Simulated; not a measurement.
# SrP2Os2: a trial structure relaxed

Aim: relax SrP2Os2 from this start, CaMg2As2 type (P-3m1, No. 164), and see where it ends.

Method: DFT PBEsol, scalar-relativistic, plane waves, PAW.

1 further run of the same task is left out (it didn't finish). Runs told in other sessions of the task aren't counted.

## Step 1: The starting structure

Symmetry: P-3m1, No. 164, trigonal system. Conventional cell: a = 4.112 Å, b = 4.112 Å, c = 6.756 Å, α = 90.00°, β = 90.00°, γ = 120.00°. Sr (site symmetry -3m) is surrounded by 6 Os at 2.92 Å. P (site symmetry 3m) is surrounded by 4 Os at 2.50 to 2.59 Å. Os (site symmetry 3m) is surrounded by 4 P at 2.50 to 2.59 Å.

Coordinates:

```
CELL_PARAMETERS angstrom
4.11243 0.00000 0.00000
-2.05622 3.56147 0.00000
0.00000 0.00000 6.75614
ATOMIC_POSITIONS crystal
Sr 0.00000 0.00000 0.00000
P 0.33333 0.66667 0.63420
P 0.66667 0.33333 0.36580
Os 0.33333 0.66667 0.25070
Os 0.66667 0.33333 0.74930
```

This is candidate A: CaMg2As2 type (P-3m1, No. 164).

## Step 2: A first look at the start (candidate A)

The input, input.yaml:

```yaml
crystal:
  lattice:
    - [4.1124334841, 0.0, 0.0]
    - [-2.056216742, 3.5614718687, 0.0]
    - [0.0, 0.0, 6.7561408941]
  atoms:
    - { symbol: Sr, position: [0.0, 0.0, 0.0] }
    - { symbol: P, position: [0.3333333333, 0.6666666667, 0.6342] }
    - { symbol: P, position: [0.6666666667, 0.3333333333, 0.3658] }
    - { symbol: Os, position: [0.3333333333, 0.6666666667, 0.2507] }
    - { symbol: Os, position: [0.6666666667, 0.3333333333, 0.7493] }
basis:
  ecutwfc: 420
kpoints:
  mp_grid: { grid: [6, 6, 4] }
hamiltonian:
  xc: pbesol
scf:
  occupations: { method: gaussian, width: 0.1 }
  lower_state_search: "off"
output:
  forces: true
  stress: true
  eigenvalues: true
```

Run with:

```
$ dft run input.yaml --threads 1 --pin off --max-ram 2560MiB --backend cpu --events-out ev --progress --plain --runs-dir out
```

Log, shortened:

```text
Warning: RAYON_NUM_THREADS=1 ignored (pool sized by the plan → 1); use --threads N
[...]
Pseudopotentials: kind: paw
Pseudopotential: Sr, paw, valence charge 10, recommended cutoff 420 eV (normal), Sr.paw
Pseudopotential: P, paw, valence charge 5, recommended cutoff 420 eV (normal), P.paw
Pseudopotential: Os, paw, valence charge 16, recommended cutoff 420 eV (normal), Os.paw
Functional definition: PBEsol
[...]
Crystal: 5 atoms, lattice volume = 98.953 Å³
Basis set: ecut = 420 eV, 1919 PW (Γ), exchange–correlation on 60×60×96 points (8 copies of the dense FFT grid, shifted against one another)
Bands: 32, of which v1, the nominal top of the filled ones, is band 26 counted from 1 (25 counted from 0)
[...]
SCF converged after 8 iterations
Free energy (F): -27471.924718 eV
[...]
E sigma→0 (E₀):  -27471.917364 eV
Entropy (-TS):   -0.014707 eV (-2.941 meV/atom)
Fermi energy:    12.476420 eV
[...]
--- Forces (eV/Å), atoms counted from 1 ---
  atom   1  Sr     0.00000000     0.00000000     0.00000000
  atom   2  P     -0.00000000    -0.00000000     1.07170376
  atom   3  P      0.00000000     0.00000000    -1.07170376
  atom   4  Os     0.00000000     0.00000000     5.20529860
  atom   5  Os    -0.00000000    -0.00000000    -5.20529860
[...]
--- Stress (GPa, compression-positive) ---
      -11.344488      -0.000000       0.000000
       -0.000000     -11.344488       0.000000
        0.000000       0.000000     -16.128155
  P = ⅓ Tr σ = -12.9390 GPa (-129.390 kbar)
--- Band table (eV; the first three rows and the last of 24) ---
[...]
```

Wall time 3.8 s (1 thread of Arm Neoverse V2, shared host); peak memory 0.38 GiB.

Read-out: pressure -12.9 GPa, largest force 5.21 eV/Å, gap on this mesh none (metal). Stress or forces are large, so a loose relaxation on a coarse mesh comes first.

## Step 3: Rough relaxation on the coarse mesh (candidate A)

Changes to input.yaml since step 2:

```diff
@@ -24 +24,6 @@
   eigenvalues: true
+relax:
+  adjacent_minimum: "off"
+  f_tol: 0.04
+  max_steps: 70
+  cell: { stress_tol: 0.4 }
```

Run with:

```
$ dft run input.yaml --threads 1 --pin off --max-ram 2560MiB --backend cpu --events-out ev --progress --plain --runs-dir out
```

Log:

```text
Warning: RAYON_NUM_THREADS=1 ignored (pool sized by the plan → 1); use --threads N
Engine: dft, aarch64-unknown-linux-gnu
Pseudopotentials: kind: paw
Pseudopotential: Sr, paw, valence charge 10, recommended cutoff 420 eV (normal), Sr.paw
Pseudopotential: P, paw, valence charge 5, recommended cutoff 420 eV (normal), P.paw
Pseudopotential: Os, paw, valence charge 16, recommended cutoff 420 eV (normal), Os.paw
Functional definition: PBEsol
  exchange = pbesol_x
  correlation = pbesol_c
Crystal: 5 atoms, lattice volume = 98.953 Å³
Basis set: ecut = 420 eV, 1919 PW (Γ), exchange–correlation on 60×60×96 points (8 copies of the dense FFT grid, shifted against one another)
Bands: 32, of which v1, the nominal top of the filled ones, is band 26 counted from 1 (25 counted from 0)
Symmetry: 12 space group operations
Space group: P-3m1 (ITA 164), of the structure as read, at distance tolerance 4.6e-5 Å
k-points: 24 of 144
Non-local potential: Sr, projectors of the file, l = 0: 3, l = 1: 2, l = 2: 2
Non-local potential: P, projectors of the file, l = 0: 2, l = 1: 2, l = 2: 2
Non-local potential: Os, projectors of the file, l = 0: 3, l = 1: 2, l = 2: 2, l = 3: 1
PAW form: soft (Blöchl's): semilocal exchange-correlation on the pseudo side does not see the compensation charge
PAW frozen core: Sr, regenerated for the run's functional, and the local potential with it (the file was generated under x = pbe(κ = 0.804, μ = 0.2195149727645171), c = pbe(β = 0.06672455060314922))
PAW frozen core: P, regenerated for the run's functional, and the local potential with it (the file was generated under x = pbe(κ = 0.804, μ = 0.2195149727645171), c = pbe(β = 0.06672455060314922))
PAW frozen core: Os, regenerated for the run's functional, and the local potential with it (the file was generated under x = pbe(κ = 0.804, μ = 0.2195149727645171), c = pbe(β = 0.06672455060314922))
PAW one-centre angular grid: Sr, 110 points (default); XC on 64 Gauss nodes
PAW one-centre angular grid: P, 110 points (default); XC on 64 Gauss nodes
PAW one-centre angular grid: Os, 590 points (default); XC on 64 Gauss nodes
Initial density: superposition of atomic densities (neutral atoms: chi_scale 0, normalization atom), corrected by the library's trained network
Initial wavefunctions: pseudopotential atomic-orbital guess
Functional: x = pbesol(κ = 0.804, μ = 0.12345679012345678), c = pbesol(β = 0.046)
SCF iter   1: F=—  HF=-27471.938519 eV  |F-HF|=—  |Δ(HF+E_count)|=         —  Δρ=8.35e-3  dr2=6.52e-2  ethr=1.77e-3  ⟨swp⟩=8.6  Hψ=3969  notcnv=0
preconditioner: auto → Kerker (q_TF=auto, 2.451 Å⁻¹)  [metal: Δε(μ)=0.079 eV  Ē_g=7.891 eV  σ=0.100 eV  W_gap=0.42  n_scr=22 (ndim 8)  ℏωp=21.8 eV  f_vac=0.008  D(μ)=2.76/eV (n_scr^D=22)]
SCF iter   2: F=—  HF=-27471.929896 eV  |F-HF|=—  |Δ(HF+E_count)|=   8.62e-3  Δρ=4.52e-3  dr2=2.07e-2  ethr=1.25e-4  ⟨swp⟩=1.7  Hψ=1018  notcnv=0
SCF iter   3: F=—  HF=-27471.924855 eV  |F-HF|=—  |Δ(HF+E_count)|=   5.04e-3  Δρ=7.57e-4  dr2=1.42e-3  ethr=3.98e-5  ⟨swp⟩=2.0  Hψ=1047  notcnv=0
SCF iter   4: F=—  HF=-27471.924715 eV  |F-HF|=—  |Δ(HF+E_count)|=   1.40e-4  Δρ=3.48e-4  dr2=3.67e-4  ethr=2.73e-6  ⟨swp⟩=2.2  Hψ=1146  notcnv=0
SCF iter   5: F=—  HF=-27471.924714 eV  |F-HF|=—  |Δ(HF+E_count)|=   7.74e-7  Δρ=1.35e-4  dr2=5.26e-5  ethr=7.05e-7  ⟨swp⟩=2.0  Hψ=1017  notcnv=0
SCF iter   6: F=—  HF=-27471.924717 eV  |F-HF|=—  |Δ(HF+E_count)|=   3.17e-6  Δρ=4.11e-5  dr2=5.85e-6  ethr=1.01e-7  ⟨swp⟩=2.4  Hψ=1040  notcnv=0
SCF iter   7: F=—  HF=-27471.924718 eV  |F-HF|=—  |Δ(HF+E_count)|=   9.95e-7  Δρ=1.39e-5  dr2=5.66e-7  ethr=1.12e-8  ⟨swp⟩=2.0  Hψ=1033  notcnv=0
SCF iter   8: F=-27471.924718 eV  HF=-27471.924718 eV  |F-HF|=1.23e-8  |Δ(HF+E_count)|=   5.78e-9  Δρ=3.57e-6  dr2=2.63e-8  ethr=1.92e-10  ⟨swp⟩=10.9  Hψ=3728  notcnv=0
SCF 1 converged in 8 iterations: F = -27471.924718 eV  dr2 = 2.63e-8
relax step   1: F+E_penalty+E_count = -27471.92471816 eV  Δ(F+E_penalty+E_count) = +0.000e0 eV  max|allowed force component| = 5.205e0 eV/Å  Δτ_max = 0.0000 Å  P = -12.939 GPa  Ω = 98.953 Å³  (8 SCF iters, dr2 threshold 1.00e-7 eV, accepted)
Crystal: 5 atoms, lattice volume = 95.750 Å³
Basis set: ecut = 420 eV, 1847 PW (Γ), exchange–correlation on 60×60×96 points (8 copies of the dense FFT grid, shifted against one another)
Initial density: handed on by an earlier stage of this run
Initial wavefunctions: those handed on with the density
iter 1 solved again at ethr=5.46e-4 eV; its pass at ethr=3.10e-3 eV (dr2=2.84e-1 eV) is discarded
SCF iter   1: F=—  HF=-27473.963953 eV  |F-HF|=—  |Δ(HF+E_count)|=         —  Δρ=2.21e-2  dr2=2.94e-1  ethr=5.46e-4  ⟨swp⟩=1.1  Hψ=4399  notcnv=0
preconditioner: auto → Resta (q_TF=auto, 2.464 Å⁻¹)  ε∞=7.9  [insulator: Δε(μ)=0.174 eV  Ē_g=8.401 eV  σ=0.100 eV  W_gap=0.74  n_scr=22 (ndim 8)  ℏωp=22.1 eV  f_vac=0.001  D(μ)=1.74/eV (n_scr^D=8)  ε∞_Penn≈7.9]
SCF iter   2: F=—  HF=-27473.907276 eV  |F-HF|=—  |Δ(HF+E_count)|=   5.67e-2  Δρ=1.11e-2  dr2=7.26e-2  ethr=5.46e-4  ⟨swp⟩=1.4  Hψ=784  notcnv=0
SCF iter   3: F=—  HF=-27473.889676 eV  |F-HF|=—  |Δ(HF+E_count)|=   1.76e-2  Δρ=1.13e-3  dr2=1.27e-3  ethr=1.40e-4  ⟨swp⟩=2.3  Hψ=1207  notcnv=0
SCF iter   4: F=—  HF=-27473.889585 eV  |F-HF|=—  |Δ(HF+E_count)|=   9.13e-5  Δρ=2.44e-4  dr2=5.98e-5  ethr=2.44e-6  ⟨swp⟩=2.7  Hψ=1215  notcnv=0
SCF iter   5: F=—  HF=-27473.889601 eV  |F-HF|=—  |Δ(HF+E_count)|=   1.58e-5  Δρ=8.16e-5  dr2=1.21e-5  ethr=1.15e-7  ⟨swp⟩=2.3  Hψ=1132  notcnv=0
SCF iter   6: F=—  HF=-27473.889601 eV  |F-HF|=—  |Δ(HF+E_count)|=   7.61e-8  Δρ=1.98e-5  dr2=7.51e-7  ethr=2.32e-8  ⟨swp⟩=2.0  Hψ=968  notcnv=0
SCF iter   7: F=-27473.889601 eV  HF=-27473.889601 eV  |F-HF|=2.71e-8  |Δ(HF+E_count)|=   2.69e-7  Δρ=6.18e-6  dr2=4.80e-8  ethr=9.62e-10  ⟨swp⟩=8.2  Hψ=3366  notcnv=0
SCF 2 converged in 7 iterations: F = -27473.889601 eV  dr2 = 4.80e-8
relax step   2: F+E_penalty+E_count = -27473.88960092 eV  Δ(F+E_penalty+E_count) = -1.965e0 eV  max|allowed force component| = 3.203e0 eV/Å  Δτ_max = 0.1950 Å  P = -6.517 GPa  Ω = 95.750 Å³  energy of the carried Pulay correction = +5.436e-4 eV  (7 SCF iters, dr2 threshold 5.00e-7 eV, accepted)
Crystal: 5 atoms, lattice volume = 94.320 Å³
Basis set: ecut = 420 eV, 1859 PW (Γ), exchange–correlation on 60×60×96 points (8 copies of the dense FFT grid, shifted against one another)
iter 1 solved again at ethr=4.97e-4 eV; its pass at ethr=3.10e-3 eV (dr2=2.58e-1 eV) is discarded
SCF iter   1: F=—  HF=-27474.909220 eV  |F-HF|=—  |Δ(HF+E_count)|=         —  Δρ=2.18e-2  dr2=2.59e-1  ethr=4.97e-4  ⟨swp⟩=1.4  Hψ=4894  notcnv=0
preconditioner: auto → Kerker (q_TF=auto, 2.471 Å⁻¹)  [metal: Δε(μ)=0.063 eV  Ē_g=8.826 eV  σ=0.100 eV  W_gap=0.35  n_scr=22 (ndim 8)  ℏωp=22.3 eV  f_vac=0.000  D(μ)=4.15/eV (n_scr^D=36)]
SCF iter   2: F=—  HF=-27474.857095 eV  |F-HF|=—  |Δ(HF+E_count)|=   5.21e-2  Δρ=1.17e-2  dr2=8.20e-2  ethr=4.97e-4  ⟨swp⟩=1.6  Hψ=803  notcnv=0
SCF iter   3: F=—  HF=-27474.834771 eV  |F-HF|=—  |Δ(HF+E_count)|=   2.23e-2  Δρ=1.34e-3  dr2=3.12e-3  ethr=1.58e-4  ⟨swp⟩=2.2  Hψ=1188  notcnv=0
SCF iter   4: F=—  HF=-27474.834341 eV  |F-HF|=—  |Δ(HF+E_count)|=   4.30e-4  Δρ=3.89e-4  dr2=1.99e-4  ethr=5.99e-6  ⟨swp⟩=2.5  Hψ=1071  notcnv=0
SCF iter   5: F=—  HF=-27474.834331 eV  |F-HF|=—  |Δ(HF+E_count)|=   9.36e-6  Δρ=8.77e-5  dr2=1.07e-5  ethr=3.83e-7  ⟨swp⟩=2.2  Hψ=1097  notcnv=0
SCF iter   6: F=—  HF=-27474.834334 eV  |F-HF|=—  |Δ(HF+E_count)|=   2.56e-6  Δρ=2.09e-5  dr2=5.08e-7  ethr=2.07e-8  ⟨swp⟩=2.4  Hψ=1125  notcnv=0
SCF iter   7: F=-27474.834334 eV  HF=-27474.834334 eV  |F-HF|=3.91e-9  |Δ(HF+E_count)|=   2.28e-7  Δρ=4.87e-6  dr2=4.07e-8  ethr=9.62e-10  ⟨swp⟩=8.7  Hψ=3368  notcnv=0
SCF 3 converged in 7 iterations: F = -27474.834334 eV  dr2 = 4.07e-8
relax step   3: F+E_penalty+E_count = -27474.83433395 eV  Δ(F+E_penalty+E_count) = -9.447e-1 eV  max|allowed force component| = 1.497e0 eV/Å  Δτ_max = 0.1948 Å  P = +1.848 GPa  Ω = 94.320 Å³  energy of the carried Pulay correction = +7.922e-4 eV  (7 SCF iters, dr2 threshold 5.00e-7 eV, accepted)
[... 12 lines left out ...]
relax step   4: F+E_penalty+E_count = -27475.70130861 eV  Δ(F+E_penalty+E_count) = -8.670e-1 eV  max|allowed force component| = 1.664e0 eV/Å  Δτ_max = 0.1722 Å  P = -2.192 GPa  Ω = 98.574 Å³  energy of the carried Pulay correction = +6.332e-5 eV  (7 SCF iters, dr2 threshold 5.00e-7 eV, accepted)
[... 12 lines left out ...]
relax step   5: F+E_penalty+E_count = -27476.70300511 eV  Δ(F+E_penalty+E_count) = -1.002e0 eV  max|allowed force component| = 8.084e-1 eV/Å  Δτ_max = 0.1976 Å  P = -5.753 GPa  Ω = 99.352 Å³  energy of the carried Pulay correction = -6.655e-5 eV  (6 SCF iters, dr2 threshold 5.00e-7 eV, accepted)
[... 12 lines left out ...]
relax step   6: F+E_penalty+E_count = -27476.88427811 eV  Δ(F+E_penalty+E_count) = -1.813e-1 eV  max|allowed force component| = 7.474e-1 eV/Å  Δτ_max = 0.1946 Å  P = -0.450 GPa  Ω = 91.999 Å³  energy of the carried Pulay correction = +1.204e-3 eV  (7 SCF iters, dr2 threshold 5.00e-7 eV, accepted)
[... 11 lines left out ...]
relax step   7: F+E_penalty+E_count = -27476.97644675 eV  Δ(F+E_penalty+E_count) = -9.217e-2 eV  max|allowed force component| = 3.725e-2 eV/Å  Δτ_max = 0.0751 Å  P = -1.569 GPa  Ω = 93.696 Å³  energy of the carried Pulay correction = +9.018e-4 eV  (6 SCF iters, dr2 threshold 5.00e-7 eV, accepted)
[... 10 lines left out ...]
relax step   8: F+E_penalty+E_count = -27476.98291113 eV  Δ(F+E_penalty+E_count) = -6.464e-3 eV  max|allowed force component| = 5.805e-2 eV/Å  Δτ_max = 0.0113 Å  P = +0.583 GPa  Ω = 92.155 Å³  energy of the carried Pulay correction = +1.176e-3 eV  (6 SCF iters, dr2 threshold 5.00e-7 eV, accepted)
[... 11 lines left out ...]
relax step   9: F+E_penalty+E_count = -27476.98377696 eV  Δ(F+E_penalty+E_count) = -8.658e-4 eV  max|allowed force component| = 5.554e-3 eV/Å  Δτ_max = 0.0045 Å  P = -0.013 GPa  Ω = 92.543 Å³  energy of the carried Pulay correction = +1.106e-3 eV  (6 SCF iters, dr2 threshold 5.00e-7 eV, accepted)
Basis set: ecut = 420 eV, 1847 PW (Γ), exchange–correlation on 54×54×96 points (8 copies of the dense FFT grid, shifted against one another)
Initial wavefunctions: pseudopotential atomic-orbital guess (no wavefunctions were taken with the density)
iter 1 solved again at ethr=3.02e-6 eV; its pass at ethr=3.10e-3 eV (dr2=1.57e-3 eV) is discarded
SCF iter   1: F=—  HF=-27476.982586 eV  |F-HF|=—  |Δ(HF+E_count)|=         —  Δρ=2.23e-4  dr2=3.96e-6  ethr=3.02e-6  ⟨swp⟩=3.3  Hψ=5983  notcnv=0
eigensolver tolerance schedule: the retry pair's looser diagonalisation over-reported the residual by 396.23 of it (diagonalisation noise at 0.63 of the residual, at the tolerance the schedule requests for it); recorded, not acted on — ethr = c·dr2/N_el stays at c = 1.0e-1
preconditioner: auto → Kerker (q_TF=auto, 2.478 Å⁻¹)  [metal: Δε(μ)=0.058 eV  Ē_g=9.291 eV  σ=0.100 eV  W_gap=0.32  n_scr=22 (ndim 8)  ℏωp=22.5 eV  f_vac=0.000  D(μ)=3.25/eV (n_scr^D=22)]
SCF iter   2: F=—  HF=-27476.982616 eV  |F-HF|=—  |Δ(HF+E_count)|=   2.93e-5  Δρ=1.14e-4  dr2=9.88e-7  ethr=7.61e-9  ⟨swp⟩=3.0  Hψ=1533  notcnv=0
SCF iter   3: F=—  HF=-27476.982625 eV  |F-HF|=—  |Δ(HF+E_count)|=   9.86e-6  Δρ=5.15e-6  dr2=1.14e-8  ethr=1.90e-9  ⟨swp⟩=2.3  Hψ=1397  notcnv=0
iter 4 did not close the SCF: its close was put off for the readings that it lacked (scf_convergence_deferred on its scf_iter line)
SCF iter   4: F=-27476.982625 eV  HF=-27476.982625 eV  |F-HF|=6.84e-10  |Δ(HF+E_count)|=   7.08e-9  Δρ=1.29e-6  dr2=1.33e-9  ethr=2.19e-11  ⟨swp⟩=2.3  Hψ=1040  notcnv=0
iter 5 did not close the SCF: its close was put off for the readings that it lacked (scf_convergence_deferred on its scf_iter line)
SCF iter   5: F=-27476.982625 eV  HF=-27476.982625 eV  |F-HF|=0.00e0  |Δ(HF+E_count)|=  1.02e-10  Δρ=1.80e-7  dr2=4.76e-11  ethr=2.57e-12  ⟨swp⟩=2.1  Hψ=1054  notcnv=0
SCF iter   6: F=-27476.982625 eV  HF=-27476.982625 eV  |F-HF|=3.64e-12  |Δ(HF+E_count)|=  1.82e-11  Δρ=5.28e-8  dr2=4.46e-12  ethr=1.00e-12  ⟨swp⟩=4.2  Hψ=2577  notcnv=0
SCF 10 converged in 6 iterations: F = -27476.982625 eV  dr2 = 4.46e-12
relax step  10: F+E_penalty+E_count = -27476.98262545 eV  Δ(F+E_penalty+E_count) = +1.152e-3 eV  max|allowed force component| = 5.741e-3 eV/Å  Δτ_max = 0.0000 Å  P = -0.003 GPa  Ω = 92.543 Å³  stress off target by 1.25e-2 GPa  SCF on the basis re-selected at this cell (its energy is not comparable with the rows above)  (6 SCF iters)
basis re-selected at this cell: Δ(F+E_penalty+E_count) = +1.152e-3 eV, ΔP = +0.010 GPa vs the last step (what re-selecting the basis moved, of the pressure what is left beyond the Pulay correction that the steps carried, after the strain that the cell walked since its last selection, with what the two solves' SCF thresholds leave and, on support functions, any second-order correction that the steps lacked; it is no measure of the basis error at this ecutwfc). The dense FFT grid was sized anew with the basis: this SCF ran on 27×27×48 points, the steps before it on 30×30×48, so part of this shift can come from that change (see relax.cell in the input reference). This SCF's stress stands 1.25e-2 GPa from its target on what of the cell is left free (relax.cell.stress_tol is 4.00e-1 GPa) and its largest allowed force component is 5.74e-3 eV/Å (relax.f_tol is 4.00e-2 eV/Å): within both
SCF converged after 6 iterations
Free energy (F): -27476.982625 eV
Harris-Foulkes:  -27476.982625 eV  (|F-HF|=3.64e-12)
Internal energy: -27476.966353 eV  (E = F + TS)
E sigma→0 (E₀):  -27476.974489 eV
Entropy (-TS):   -0.016273 eV (-3.255 meV/atom)
Fermi energy:    13.995364 eV
--- Per-component energies (eV) ---
  E_band       = -463.625395
  E_kinetic    = 1526.760063
  E_local      = -4288.037307  (includes V_loc(G=0)·N_el)
  E_nonlocal   = 272.627541
  E_hartree    = 1682.188973
  E_xc         = -828.529839
  E_vxc        = -856.187862  (∫ρ·V_xc dr)
  E_paw        = -21513.950611  (= ΣΔE_a)
  E_vpaw       = -483.165676  (= ΣTr[D̂ρ^β])
  E_aug_tail   = -0.000144  (compensation charges beyond the density's cutoff)
  E_ewald      = -4328.747435
  E_core_change = 0.722406  (= ΣΔE_core)
  E_smearing   = -0.016273  (= −TS)
  E_closure    = -0.000000  (closes the sum)
  Σ components = -27476.982625   (vs F -27476.982625, Δ=0.00e0)
--- Forces (eV/Å), atoms counted from 1 ---
  atom   1  Sr    -0.00000000     0.00000000     0.00000000
  atom   2  P     -0.00000000    -0.00000000    -0.00449257
  atom   3  P      0.00000000     0.00000000     0.00449257
  atom   4  Os     0.00000000     0.00000000    -0.00574111
  atom   5  Os    -0.00000000     0.00000000     0.00574111
  max |Σ_I F_I| component: 1.73e-18 eV/Å
--- Stress (GPa, compression-positive) ---
       -0.010585       0.000000      -0.000000
        0.000000      -0.010585       0.000000
        0.000000       0.000000       0.012475
  P = ⅓ Tr σ = -0.0029 GPa (-0.029 kbar)
--- Band table (eV; the first three rows and the last of 24) ---
  k-point 0: bands = ["-71.9203", "-71.8991", "-31.4783", "-31.4783", "-31.4743", "-31.3659", "-31.3659", "-31.3187", "-20.7554", "-3.0557", "-2.7183", "-2.7183", "0.8248", "2.3266", "8.2091", "8.2091", "8.5997", "8.5997", "8.6225", "9.0671", "11.1384", "11.1384", "12.1700", "13.5088", "13.5088", "15.6946", "16.4920", "16.7186", "16.7985", "16.7985", "17.9441", "17.9441"]
  k-point 1: bands = ["-71.9203", "-71.8991", "-31.4783", "-31.4783", "-31.4743", "-31.3659", "-31.3659", "-31.3187", "-20.7553", "-3.0719", "-2.7183", "-2.7183", "0.9763", "2.1767", "8.1793", "8.1793", "8.1902", "8.6340", "8.6340", "9.5621", "11.1985", "11.1985", "12.2856", "13.3751", "13.3751", "15.0964", "16.5221", "16.5221", "16.7659", "17.3243", "17.9722", "17.9722"]
  k-point 2: bands = ["-71.9203", "-71.8991", "-31.4783", "-31.4783", "-31.4742", "-31.3659", "-31.3659", "-31.3188", "-20.7553", "-3.0877", "-2.7184", "-2.7184", "1.1802", "1.9736", "7.9684", "8.1532", "8.1532", "8.6650", "8.6650", "9.8328", "11.2623", "11.2623", "12.4709", "13.2468", "13.2468", "14.6110", "16.2942", "16.2942", "17.1929", "17.7724", "18.2450", "18.2450"]
  k-point 23: bands = ["-71.9096", "-71.9096", "-31.5118", "-31.5118", "-31.5107", "-31.3548", "-31.3185", "-31.3185", "-20.7120", "-3.0697", "-3.0697", "-2.8575", "2.6637", "2.6637", "7.7698", "7.7698", "9.0679", "9.5244", "9.5244", "9.6360", "10.2275", "10.6420", "11.8873", "12.3093", "12.3093", "13.5404", "13.5404", "15.2220", "15.2220", "16.7181", "17.9769", "17.9769"]
--- Relaxed structure (9 steps of the walk, 9 accepted, 1 SCFs on fresh bases) ---
  F+E_penalty+E_count = -27476.98262545 eV   max|allowed force component| = 5.741e-3 eV/Å   (the final SCF, on the basis selected at the relaxed cell)
  cell:  # Å, volume = 92.5426 Å³
    - [3.889421169156315, -2.7302128761440636e-11, -1.1446908610102411e-18]
    - [-1.9447105845545134, 3.368337538519993, 1.1446908610009786e-18]
    - [-1.8805636047220224e-18, 1.0857439034144956e-18, 7.063841207901002]
  atoms:
    - { symbol: Sr, position: [-4.026409335444428e-34, 2.2081359135831653e-35, 7.189349376915417e-19] }
    - { symbol: P, position: [0.33333333333333326, 0.6666666666666665, 0.7029725015329904] }
    - { symbol: P, position: [0.6666666666666666, 0.33333333333333326, 0.2970274984670096] }
    - { symbol: Os, position: [0.33333333333333326, 0.6666666666666665, 0.3711371361491439] }
    - { symbol: Os, position: [0.6666666666666666, 0.33333333333333326, 0.6288628638508558] }
```

It took 38 s on 1 thread of Arm Neoverse V2, shared host; peak memory 0.4 GiB.

Relaxation path:

```
step  E - E(step 1) (eV/cell)  largest force component (eV/Å)  pressure (GPa)  volume (Å³)
   1                   0.0000                          5.2053          -12.94        98.95
   2                  -1.9649                          3.2032           -6.52        95.75
   3                  -2.9096                          1.4974            1.85        94.32
   4                  -3.7766                          1.6642           -2.19        98.57
   5                  -4.7783                          0.8084           -5.75        99.35
   6                  -4.9596                          0.7474           -0.45        92.00
   7                  -5.0517                          0.0373           -1.57        93.70
   8                  -5.0582                          0.0580            0.58        92.15
   9                  -5.0591                          0.0056           -0.01        92.54
  10                  -5.0579                          0.0057            0.00        92.54
```

Step 1 is the start. Step 10 repeats the geometry before it on a plane-wave basis chosen anew for that cell, so its energy need not be comparable with the rows above.

|  | before | after | change |
| --- | --- | --- | --- |
| a (Å) | 4.112 | 3.889 | -5.4 % |
| b (Å) | 4.112 | 3.889 | -5.4 % |
| c (Å) | 6.756 | 7.064 | +4.6 % |
| volume (Å³/atom) | 19.79 | 18.51 | -6.5 % |
| shortest distance (Å) | 2.498 | 2.306 | -7.7 % |
| space group (0.01 Å) | P-3m1 | P-3m1 | same |

Forces and stress were held to the start's 12 operations: a distortion of lower symmetry was not tested.

(Part 1 of 2 ends here.)
